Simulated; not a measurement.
# La2Rh2I (P6_3/mmc): melt, quench and glass

What does a liquid and a glass of the formula of La2Rh2I (P6_3/mmc) look like? Random packing, a short run at 1600 K, a quench and a relaxation.

Program: an electronic-structure code. Level of theory: DFT PBEsol, scalar-relativistic, plane waves, PAW. These are calculated values, not measurements.

### 1 The starting structure

The cell holds 25 atoms (I5La10Rh10): a = 9.043 Å, b = 9.043 Å, c = 9.043 Å, α = 90.00°, β = 90.00°, γ = 90.00°.

The coordinates of this cell stand in the input of its own run.

The host was relaxed before at PBEsol: a = 4.277 Å, b = 4.277 Å, c = 17.290 Å, α = 90.00°, β = 90.00°, γ = 120.00° (conventional cell), 27.390 Å³/atom.

### 2 Relaxing the overlaps of the random packing

File input.yaml:

```yaml
crystal:
  lattice:
    - [9.0430867703, 0.0, 0.0]
    - [0.0, 9.0430867703, 0.0]
    - [0.0, 0.0, 9.0430867703]
  atoms:
    - { symbol: I, position: [0.8696292516, 0.5337715248, 0.0276159168] }
    - { symbol: I, position: [0.1777368495, 0.4422830377, 0.0661508358] }
    - { symbol: I, position: [0.0562280913, 0.1885030107, 0.5154046783] }
    - { symbol: I, position: [0.4478895044, 0.7259856785, 0.6951710492] }
    - { symbol: I, position: [0.6696841073, 0.4981587987, 0.3262170359] }
    - { symbol: La, position: [0.0263695208, 0.0372930786, 0.0857844929] }
    - { symbol: La, position: [0.6860677315, 0.2587089042, 0.0158254002] }
    - { symbol: La, position: [0.453286895, 0.354719874, 0.6943153516] }
    - { symbol: La, position: [0.4795526044, 0.9063231046, 0.2520719574] }
    - { symbol: La, position: [0.3318316361, 0.0301207433, 0.9368887011] }
    - { symbol: La, position: [0.1744953103, 0.6193388249, 0.59272021] }
    - { symbol: La, position: [0.8216747996, 0.9691224742, 0.6299729433] }
    - { symbol: La, position: [0.8197333457, 0.7911237061, 0.3283295188] }
    - { symbol: La, position: [0.429516906, 0.3000884103, 0.2700107037] }
    - { symbol: La, position: [0.737970858, 0.1769909257, 0.3199490522] }
    - { symbol: Rh, position: [0.1525772343, 0.9255234614, 0.749230016] }
    - { symbol: Rh, position: [0.6256268431, 0.9290269733, 0.0100595152] }
    - { symbol: Rh, position: [0.7486308495, 0.4277021836, 0.7003436214] }
    - { symbol: Rh, position: [0.2609990034, 0.7715930409, 0.1325029538] }
    - { symbol: Rh, position: [0.4732873644, 0.0876189776, 0.4666937112] }
    - { symbol: Rh, position: [0.8860220983, 0.2499169052, 0.8122316337] }
    - { symbol: Rh, position: [0.1132301085, 0.7367865578, 0.9612425696] }
    - { symbol: Rh, position: [0.8349198301, 0.8948436427, 0.9167153988] }
    - { symbol: Rh, position: [0.2688107404, 0.8652210652, 0.4697136548] }
    - { symbol: Rh, position: [0.5333608192, 0.0945603039, 0.725783953] }
basis:
  ecutwfc: 420
kpoints:
  mp_grid: { grid: [1, 1, 1] }
hamiltonian:
  xc: pbesol
scf:
  occupations: { method: gaussian, width: 0.1 }
  convergence: { dr2_threshold: 0.0001 }
output:
  forces: true
  stress: false
  eigenvalues: true
relax:
  adjacent_minimum: "off"
  f_tol: 0.3
  max_steps: 10
```

Launch:

```console
$ dft run input.yaml --threads 8 --pin off --max-ram 14336MiB --backend cpu --events-out ev --progress --plain --runs-dir out
```

Standard output:

```text
Warning: scf.convergence.dr2_threshold = 1e-4 eV is looser than this run's default, which is 1e-7 eV or tighter. The error in the forces grows as the threshold's square root, so leave the key out unless less accurate forces are enough
Warning: RAYON_NUM_THREADS=8 ignored (pool sized by the plan → 8); use --threads N
Engine: dft, aarch64-unknown-linux-gnu
Pseudopotentials: kind: paw
Pseudopotential: I, paw, valence charge 17, recommended cutoff 420 eV (normal), I.paw
Pseudopotential: La, paw, valence charge 11, recommended cutoff 420 eV (normal), La.paw
Pseudopotential: Rh, paw, valence charge 17, recommended cutoff 420 eV (normal), Rh.paw
Functional definition: PBEsol
  exchange = pbesol_x
  correlation = pbesol_c
Crystal: 25 atoms, lattice volume = 739.520 Å³
Basis set: ecut = 420 eV, 14411 PW (Γ), exchange–correlation on 128×128×128 points (8 copies of the dense FFT grid, shifted against one another)
Bands: 219, of which v1, the nominal top of the filled ones, is band 183 counted from 1 (182 counted from 0)
Symmetry: 1 space group operations
Space group: P1 (ITA 1), of the structure as read, at distance tolerance 9.0e-5 Å
k-points: 1
Non-local potential: I, projectors of the file, l = 0: 2, l = 1: 2, l = 2: 2, l = 3: 2
Non-local potential: La, projectors of the file, l = 0: 3, l = 1: 2, l = 2: 2, l = 3: 3
Non-local potential: Rh, projectors of the file, l = 0: 3, l = 1: 2, l = 2: 2, l = 3: 1
PAW form: soft (Blöchl's): semilocal exchange-correlation on the pseudo side does not see the compensation charge
PAW frozen core: I, regenerated for the run's functional, and the local potential with it (the file was generated under x = pbe(κ = 0.804, μ = 0.2195149727645171), c = pbe(β = 0.06672455060314922))
PAW frozen core: La, regenerated for the run's functional, and the local potential with it (the file was generated under x = pbe(κ = 0.804, μ = 0.2195149727645171), c = pbe(β = 0.06672455060314922))
PAW frozen core: Rh, regenerated for the run's functional, and the local potential with it (the file was generated under x = pbe(κ = 0.804, μ = 0.2195149727645171), c = pbe(β = 0.06672455060314922))
PAW one-centre angular grid: I, 590 points (default); XC on 64 Gauss nodes
PAW one-centre angular grid: La, 590 points (default); XC on 64 Gauss nodes
PAW one-centre angular grid: Rh, 590 points (default); XC on 64 Gauss nodes
Initial density: superposition of atomic densities (neutral atoms: chi_scale 0, normalization atom), corrected by the library's trained network
Initial wavefunctions: pseudopotential atomic-orbital guess
Functional: x = pbesol(κ = 0.804, μ = 0.12345679012345678), c = pbesol(β = 0.046)
SCF iter   1: F=—  HF=-162155.354115 eV  |F-HF|=—  |Δ(HF+E_count)|=         —  Δρ=1.40e-2  dr2=2.53e0  ethr=1.77e-3  ⟨swp⟩=9.0  Hψ=971  notcnv=0
preconditioner: auto → LDOS  [insulator: Δε(μ)=0.140 eV  Ē_g=8.083 eV  σ=0.100 eV  W_gap=0.63  n_scr=178 (ndim 8)  ℏωp=20.0 eV  f_vac=0.050  D(μ)=26.87/eV (n_scr^D=202)  ε∞_Penn≈7.1  β→1.0]
SCF iter   2: F=—  HF=-162155.218202 eV  |F-HF|=—  |Δ(HF+E_count)|=   1.36e-1  Δρ=9.13e-3  dr2=7.64e-1  ethr=6.92e-4  ⟨swp⟩=3.0  Hψ=454  notcnv=0  defer=25
SCF iter   3: F=—  HF=-162155.126032 eV  |F-HF|=—  |Δ(HF+E_count)|=   9.22e-2  Δρ=4.86e-3  dr2=3.22e-1  ethr=2.09e-4  ⟨swp⟩=2.0  Hψ=382  notcnv=0  defer=25
SCF iter   4: F=—  HF=-162155.094985 eV  |F-HF|=—  |Δ(HF+E_count)|=   3.10e-2  Δρ=1.67e-3  dr2=4.30e-2  ethr=8.82e-5  ⟨swp⟩=2.0  Hψ=242  notcnv=0  defer=25
SCF iter   5: F=—  HF=-162155.092328 eV  |F-HF|=—  |Δ(HF+E_count)|=   2.66e-3  Δρ=6.43e-4  dr2=6.35e-3  ethr=1.18e-5  ⟨swp⟩=2.0  Hψ=255  notcnv=0  defer=25
SCF iter   6: F=—  HF=-162155.091991 eV  |F-HF|=—  |Δ(HF+E_count)|=   3.38e-4  Δρ=2.98e-4  dr2=1.13e-3  ethr=1.74e-6  ⟨swp⟩=2.0  Hψ=378  notcnv=0  defer=25
SCF iter   7: F=—  HF=-162155.091939 eV  |F-HF|=—  |Δ(HF+E_count)|=   5.14e-5  Δρ=1.44e-4  dr2=2.87e-4  ethr=3.09e-7  ⟨swp⟩=2.0  Hψ=378  notcnv=0  defer=25
SCF iter   8: F=-162155.091872 eV  HF=-162155.091926 eV  |F-HF|=5.43e-5  |Δ(HF+E_count)|=   1.32e-5  Δρ=7.34e-5  dr2=6.78e-5  ethr=2.74e-8  ⟨swp⟩=19.0  Hψ=1340  notcnv=0
SCF 1 converged in 8 iterations: F = -162155.091872 eV  dr2 = 6.78e-5
relax step   1: F+E_penalty+E_count = -162155.09187157 eV  Δ(F+E_penalty+E_count) = +0.000e0 eV  max|allowed force component| = 7.425e0 eV/Å  Δτ_max = 0.0000 Å  (8 SCF iters, accepted)
[... 13 lines left out ...]
relax step   2: F+E_penalty+E_count = -162161.00442744 eV  Δ(F+E_penalty+E_count) = -5.913e0 eV  max|allowed force component| = 2.034e0 eV/Å  Δτ_max = 0.1910 Å  (9 SCF iters, accepted)
[... 24 lines left out ...]
relax step   4: F+E_penalty+E_count = -162166.63328093 eV  Δ(F+E_penalty+E_count) = -2.146e0 eV  max|allowed force component| = 1.154e0 eV/Å  Δτ_max = 0.1979 Å  (9 SCF iters, accepted)
[... 1 line left out ...]
relax step   6: F+E_penalty+E_count = -162169.75957968 eV  Δ(F+E_penalty+E_count) = -1.428e0 eV  max|allowed force component| = 9.277e-1 eV/Å  Δτ_max = 0.1952 Å  (9 SCF iters, accepted)
[... 1 line left out ...]
relax step   8: F+E_penalty+E_count = -162171.26689637 eV  Δ(F+E_penalty+E_count) = -6.880e-1 eV  max|allowed force component| = 6.010e-1 eV/Å  Δτ_max = 0.1939 Å  (8 SCF iters, accepted)
[... 25 lines left out ...]
relax step  10: F+E_penalty+E_count = -162172.61807716 eV  Δ(F+E_penalty+E_count) = -6.581e-1 eV  max|allowed force component| = 4.695e-1 eV/Å  Δτ_max = 0.1956 Å  (9 SCF iters, accepted)
Step failed. What follows is not a result of the run: it is the report of the last solve that finished, which converged after 9 SCF iterations.
Free energy (F): -162172.618077 eV
Harris-Foulkes:  -162172.618117 eV  (|F-HF|=4.03e-5)
Internal energy: -162172.527060 eV  (E = F + TS)
E sigma→0 (E₀):  -162172.572569 eV
Entropy (-TS):   -0.091017 eV (-3.641 meV/atom)
Fermi energy:    11.612121 eV
--- Per-component energies (eV) ---
  E_band       = -4575.644179
  E_kinetic    = 8651.018339
  E_local      = -49538.839684  (includes V_loc(G=0)·N_el)
  E_nonlocal   = 4146.880255
  E_hartree    = 21276.484599
  E_xc         = -4222.481775
  E_vxc        = -4890.894882  (∫ρ·V_xc dr)
  E_paw        = -112241.446755  (= ΣΔE_a)
  E_vpaw       = -5497.002998  (= ΣTr[D̂ρ^β])
  E_aug_tail   = 0.008515  (compensation charges beyond the density's cutoff)
  E_ewald      = -30250.668357
  E_core_change = 6.517802  (= ΣΔE_core)
  E_smearing   = -0.091017  (= −TS)
  E_closure    = 0.000000  (closes the sum)
  Σ components = -162172.618077   (vs F -162172.618077, Δ=0.00e0)
--- Forces (eV/Å), atoms counted from 1 ---
  atom   1  I      0.13507848    -0.10765596    -0.28828664
  atom   2  I     -0.00009766     0.09377730     0.04812022
  atom   3  I      0.06755767     0.08464695     0.03419920
  atom   4  I     -0.10282995    -0.08759413    -0.22630470
  atom   5  I      0.12469767    -0.19778891     0.04037145
  atom   6  La     0.07357565     0.19283048    -0.12496865
  atom   7  La     0.08833300     0.06651596     0.07892016
  atom   8  La    -0.16048388     0.02701641    -0.02418451
  atom   9  La    -0.09789245     0.01938265     0.09195428
  atom  10  La     0.07534436    -0.09805765     0.08382547
  atom  11  La    -0.09130435     0.12777650    -0.14418106
  atom  12  La     0.10444589    -0.23200359     0.15497774
  atom  13  La     0.14266638    -0.10597091    -0.26059334
  atom  14  La     0.24096671    -0.09795952    -0.01318227
  atom  15  La     0.10948849    -0.05045129     0.18855411
  atom  16  Rh     0.08976364    -0.05429257     0.07235773
  atom  17  Rh    -0.10385528    -0.00457801     0.22783748
  atom  18  Rh     0.02517308    -0.11294383    -0.17969897
  atom  19  Rh     0.07380507     0.24679373     0.04232614
  atom  20  Rh    -0.46941834     0.00672198     0.05939767
  atom  21  Rh    -0.09971201    -0.13914080    -0.09054240
  atom  22  Rh    -0.14160355     0.18645243     0.05714747
  atom  23  Rh     0.16127276     0.34497240     0.37525798
  atom  24  Rh    -0.24357401     0.02937256     0.05531430
  atom  25  Rh    -0.00050654    -0.13840918    -0.26022577
  max |Σ_I F_I| component: 1.61e-3 eV/Å
--- Band table (eV) ---
[... 1 line left out ...]
End of that report.
Error: geometry relaxation did not converge after 10 steps: max|allowed force component| = 4.69e-1 eV/Å (threshold 3.0e-1). Raise `relax.max_steps` over both its present limit and 10, loosen `relax.f_tol`, or start from a geometry closer to equilibrium. Where this run's directory can be resumed (`checkpoint.write`), a resume goes on for up to `relax.max_steps` more
```

It took 38 s on 8 threads of Arm Neoverse V1, shared host; peak memory 0.96 GiB.

The steps of the relaxation:

| step | energy from step 1 (eV/cell) | largest force component (eV/Å) |
| --- | --- | --- |
| 1 | 0.0000 | 7.4247 |
| 2 | -5.9126 | 2.0343 |
| 3 | -9.3954 | 1.3827 |
| 4 | -11.5414 | 1.1539 |
| 5 | -13.2401 | 0.8601 |
| 6 | -14.6677 | 0.9277 |
| 7 | -15.4870 | 0.7686 |
| 8 | -16.1750 | 0.6010 |
| 9 | -16.8682 | 0.5275 |
| 10 | -17.5262 | 0.4695 |

Step 1 is the start. After 10 steps the program gave up without meeting its thresholds.

Largest move: I1, 1.34 Å.

### 3 The hot run at 1600 K

File input.yaml:

```yaml
crystal:
  lattice:
    - [9.0430867703, 0.0, 0.0]
    - [0.0, 9.0430867703, 0.0]
    - [0.0, 0.0, 9.0430867703]
  atoms:
    - { symbol: I, position: [0.8034041013, 0.6093211466, -0.0810259836] }
    - { symbol: I, position: [0.215024919, 0.4806081276, 0.0211115966] }
    - { symbol: I, position: [0.0783394009, 0.1934132719, 0.5363499348] }
    - { symbol: I, position: [0.5062766859, 0.7160630175, 0.6783390623] }
    - { symbol: I, position: [0.6912500299, 0.5001522284, 0.3779698334] }
    - { symbol: La, position: [0.0736747326, 0.0825402895, 0.1055758973] }
    - { symbol: La, position: [0.7281364392, 0.2600795569, -0.0130045197] }
    - { symbol: La, position: [0.4796419752, 0.3553600758, 0.6991022159] }
    - { symbol: La, position: [0.4604518463, 0.8219051955, 0.2820667395] }
    - { symbol: La, position: [0.3653772306, -0.0339986785, 0.8781071333] }
    - { symbol: La, position: [0.1686644216, 0.6706526382, 0.620278246] }
    - { symbol: La, position: [0.8256041537, 0.8795079824, 0.6644814047] }
    - { symbol: La, position: [0.9096925872, 0.75979355, 0.2301281689] }
    - { symbol: La, position: [0.3684913221, 0.2628946355, 0.2971903365] }
    - { symbol: La, position: [0.718322423, 0.1391231813, 0.3843287241] }
    - { symbol: Rh, position: [0.1098556306, 0.9812376266, 0.7532939994] }
    - { symbol: Rh, position: [0.6224614607, 1.003439006, 0.0934626662] }
    - { symbol: Rh, position: [0.7380033134, 0.4149092113, 0.6788821291] }
    - { symbol: Rh, position: [0.2053032385, 0.825364302, 0.166397386] }
    - { symbol: Rh, position: [0.4304355469, 0.0856090425, 0.48493331] }
    - { symbol: Rh, position: [0.8771809009, 0.1674220361, 0.7740290653] }
    - { symbol: Rh, position: [0.0902953848, 0.729413105, 0.9094631301] }
    - { symbol: Rh, position: [0.8819735122, 0.9315438648, 0.9711557816] }
    - { symbol: Rh, position: [0.1462300466, 0.8920070331, 0.4514790252] }
    - { symbol: Rh, position: [0.5850410523, 0.0869635579, 0.7368496144] }
basis:
  ecutwfc: 420
kpoints:
  mp_grid: { grid: [1, 1, 1] }
hamiltonian:
  xc: pbesol
scf:
  occupations: { method: gaussian, width: 0.1 }
  convergence: { dr2_threshold: 1.0e-06 }
output:
  forces: true
  stress: true
  eigenvalues: true
md:
  timestep: 3.0
  n_steps: 240
  ensemble: nvt_langevin
  friction: 0.04
  temperature: 1600
  initial_velocities: maxwell_boltzmann
  seed: 490261
```

Launch:

```console
$ dft run input.yaml --threads 8 --pin off --max-ram 14336MiB --backend cpu --events-out ev --progress --plain --runs-dir out
```

Standard output, shortened:

```text
Warning: md: disabling space-group detection — thermal motion breaks the input geometry's symmetry, so no spatial operation reduces the k-mesh or symmetrises the density; time reversal is kept, so that k and −k are solved as one point where they differ and the mesh holds both, and exact [...]
Warning: scf.convergence.dr2_threshold = 1e-6 eV is looser than this run's default, which is 1e-7 eV or tighter. The error in the forces grows as the threshold's square root, so leave the key out unless less accurate forces are enough
Warning: output.stress: scf.convergence.dr2_threshold = 1e-6 eV is looser than the 2.5e-9 eV advised for a printed stress (1e-10 eV for each atom of the cell: 25). What an SCF threshold leaves in a stress goes as its square root, and in the free energy as the threshold itself, and one [...]
Warning: RAYON_NUM_THREADS=8 ignored (pool sized by the plan → 8); use --threads N
[...]
md step     0: t =     0.00 fs  T =  1536.0 K  F+E_penalty+E_count = -162172.61811614 eV  E_kin = 4.963584 eV  P_inst = -1.2502 GPa  (12 SCF iters)
[...]
md step     8: t =    24.00 fs  T =  1387.0 K  F+E_penalty+E_count = -162171.99626616 eV  E_kin = 4.482185 eV  P_inst = -0.8420 GPa  (8 SCF iters)
[...]
md step    16: t =    48.00 fs  T =  1147.0 K  F+E_penalty+E_count = -162170.95351306 eV  E_kin = 3.706667 eV  P_inst = -0.5424 GPa  (7 SCF iters)
[...]
md step    24: t =    72.00 fs  T =  1486.0 K  F+E_penalty+E_count = -162170.83896177 eV  E_kin = 4.802070 eV  P_inst = -0.3320 GPa  (7 SCF iters)
[...]
md step    30: t =    90.00 fs  T =  1566.0 K  F+E_penalty+E_count = -162170.97728015 eV  E_kin = 5.060582 eV  P_inst = -0.3070 GPa  (10 SCF iters)
md step    31: t =    93.00 fs  T =  1689.0 K  F+E_penalty+E_count = -162171.01138942 eV  E_kin = 5.458091 eV  P_inst = -0.3253 GPa  (8 SCF iters)
```

### 4 The log goes on: melt, thermostat set to 1600 K

The log, continued, shortened:

```text
md step    32: t =    96.00 fs  T =  1546.1 K  F+E_penalty+E_count = -162171.05401868 eV  E_kin = 4.996150 eV  P_inst = -0.4813 GPa  (8 SCF iters)
[...]
md step    64: t =   192.00 fs  T =  1366.1 K  F+E_penalty+E_count = -162170.74420767 eV  E_kin = 4.414686 eV  P_inst = -0.5004 GPa  (7 SCF iters)
[...]
md step    96: t =   288.00 fs  T =  1333.4 K  F+E_penalty+E_count = -162170.46430711 eV  E_kin = 4.308855 eV  P_inst = -0.3927 GPa  (7 SCF iters)
[...]
md step   128: t =   384.00 fs  T =  1291.9 K  F+E_penalty+E_count = -162168.43465642 eV  E_kin = 4.174845 eV  P_inst = 0.7055 GPa  (6 SCF iters)
[...]
md step   159: t =   477.00 fs  T =  1628.0 K  F+E_penalty+E_count = -162167.87311116 eV  E_kin = 5.260864 eV  P_inst = 2.6785 GPa  (7 SCF iters)
md step   160: t =   480.00 fs  T =  1453.3 K  F+E_penalty+E_count = -162167.72609477 eV  E_kin = 4.696437 eV  P_inst = 2.7995 GPa  (9 SCF iters)
```

### 5 The output, continued: melt, thermostat set to 1600 K

The log, continued, shortened:

```text
md step   161: t =   483.00 fs  T =  1420.0 K  F+E_penalty+E_count = -162167.58471420 eV  E_kin = 4.588671 eV  P_inst = 2.9709 GPa  (7 SCF iters)
[...]
md step   181: t =   543.00 fs  T =  1765.5 K  F+E_penalty+E_count = -162169.45279322 eV  E_kin = 5.705364 eV  P_inst = 1.5901 GPa  (8 SCF iters)
[...]
  atom   7  La     0.10369340     0.06976976    -1.59495483
  atom   8  La     0.40713745     0.04857996     1.23850693
[...]
--- Stress (GPa, compression-positive) ---
        0.174555      -0.936301      -0.667445
       -0.936302      -1.563345      -1.930285
       -0.667444      -1.930285      -1.346677
  P = ⅓ Tr σ = -0.9118 GPa (-9.118 kbar)
--- Band table (eV) ---
[...]
--- MD trajectory: 240 steps, t = 0.0 → 720.0 fs ---
  final state: T = 2082.0 K   F+E_penalty+E_count = -162168.13026857 eV   E_kin = 6.728088 eV
```

Run time: 13 min. Hardware: 8 threads of Arm Neoverse V1, shared host; peak memory 1.1 GiB.

### 6 The trajectory

The trajectory, every 18 steps (energies from step 0); msd is the mean square displacement from the start, the centre of mass held:

| time (fs) | T (K) | potential energy change (meV/atom) | pressure (GPa) | msd I (Å²) | msd Rh (Å²) | msd La (Å²) |
| --- | --- | --- | --- | --- | --- | --- |
| 0.0 | 1536 | 0.0 | -1.3 | 0.000 | 0.000 | 0.000 |
| 54.0 | 859 | 68.9 | -0.7 | 0.033 | 0.045 | 0.030 |
| 108.0 | 1590 | 55.6 | -0.8 | 0.041 | 0.053 | 0.051 |
| 162.0 | 1602 | 93.1 | 0.5 | 0.085 | 0.077 | 0.086 |
| 216.0 | 1375 | 76.2 | -0.8 | 0.118 | 0.112 | 0.089 |
| 270.0 | 1484 | 81.2 | -0.1 | 0.223 | 0.173 | 0.106 |
| 324.0 | 1543 | 88.6 | -0.4 | 0.315 | 0.203 | 0.129 |
| 378.0 | 1830 | 166.6 | 0.9 | 0.495 | 0.268 | 0.186 |
| 432.0 | 1492 | 162.5 | 0.8 | 0.455 | 0.262 | 0.246 |
| 486.0 | 1385 | 205.1 | 3.1 | 0.343 | 0.334 | 0.259 |
| 540.0 | 1771 | 130.6 | 1.7 | 0.340 | 0.386 | 0.213 |
| 594.0 | 1330 | 114.9 | -0.7 | 0.382 | 0.316 | 0.214 |
| 648.0 | 1632 | 102.3 | -1.1 | 0.402 | 0.279 | 0.214 |
| 702.0 | 1866 | 181.6 | 0.5 | 0.426 | 0.318 | 0.215 |
| 720.0 | 2082 | 179.5 | 0.1 | 0.368 | 0.299 | 0.233 |

time (fs), T (K) and a bar:
```
      0.0       1536 ##############
     30.0       1304 #######
     63.0       1243 ######
     93.0       1689 ###################
    126.0       1367 #########
    156.0       1668 ##################
    189.0       1349 #########
    219.0       1449 ############
    249.0       1500 #############
    282.0       1790 ######################
    312.0       1630 #################
    345.0       1205 #####
    375.0       1870 ########################
    408.0       1572 ###############
    438.0       1344 #########
    471.0       1826 #######################
    501.0       1044 
    531.0       1269 #######
    564.0       1593 ################
    594.0       1330 ########
    627.0       1519 ##############
    657.0       1451 ############
    690.0       1683 ##################
    720.0       2082 ##############################
```

Pair distribution over the second half of the run:

| r (Å) | g La–La | g La–Rh | g Rh–Rh |
| --- | --- | --- | --- |
| 0.68 | 0.00 | 0.00 | 0.00 |
| 0.84 | 0.00 | 0.00 | 0.00 |
| 1.00 | 0.00 | 0.00 | 0.00 |
| 1.16 | 0.00 | 0.00 | 0.00 |
| 1.32 | 0.00 | 0.00 | 0.00 |
| 1.48 | 0.00 | 0.00 | 0.00 |
| 1.64 | 0.00 | 0.00 | 0.00 |
| 1.80 | 0.00 | 0.00 | 0.00 |
| 1.96 | 0.00 | 0.00 | 0.00 |
| 2.12 | 0.00 | 0.08 | 0.00 |
| 2.28 | 0.00 | 0.90 | 0.10 |
| 2.44 | 0.00 | 3.11 | 1.38 |
| 2.60 | 0.00 | 3.08 | 2.65 |
| 2.76 | 0.00 | 2.25 | 2.76 |
| 2.92 | 0.11 | 1.53 | 2.60 |
| 3.08 | 0.51 | 2.17 | 1.80 |
| 3.24 | 0.95 | 1.91 | 1.58 |
| 3.40 | 1.26 | 1.20 | 0.63 |
| 3.56 | 1.26 | 0.95 | 0.69 |
| 3.72 | 1.67 | 0.72 | 0.54 |
| 3.88 | 1.77 | 0.70 | 0.91 |
| 4.04 | 1.51 | 0.57 | 1.16 |
| 4.20 | 1.63 | 0.42 | 0.95 |
| 4.36 | 1.64 | 0.81 | 1.43 |

First peaks of g(r) (not always the tallest), and, where a minimum follows, the mean number of second-named atoms round a first-named one up to the next minimum:

| pair | peak (Å) | height | minimum (Å) | neighbours |
| --- | --- | --- | --- | --- |
| La–La | 3.80 | 1.9 | - | - |
| La–Rh | 2.52 | 3.5 | 4.20 | 4.8 |
| Rh–Rh | 2.60 | 2.7 | 3.48 | 2.8 |

(Continued in part 2 of 4.)
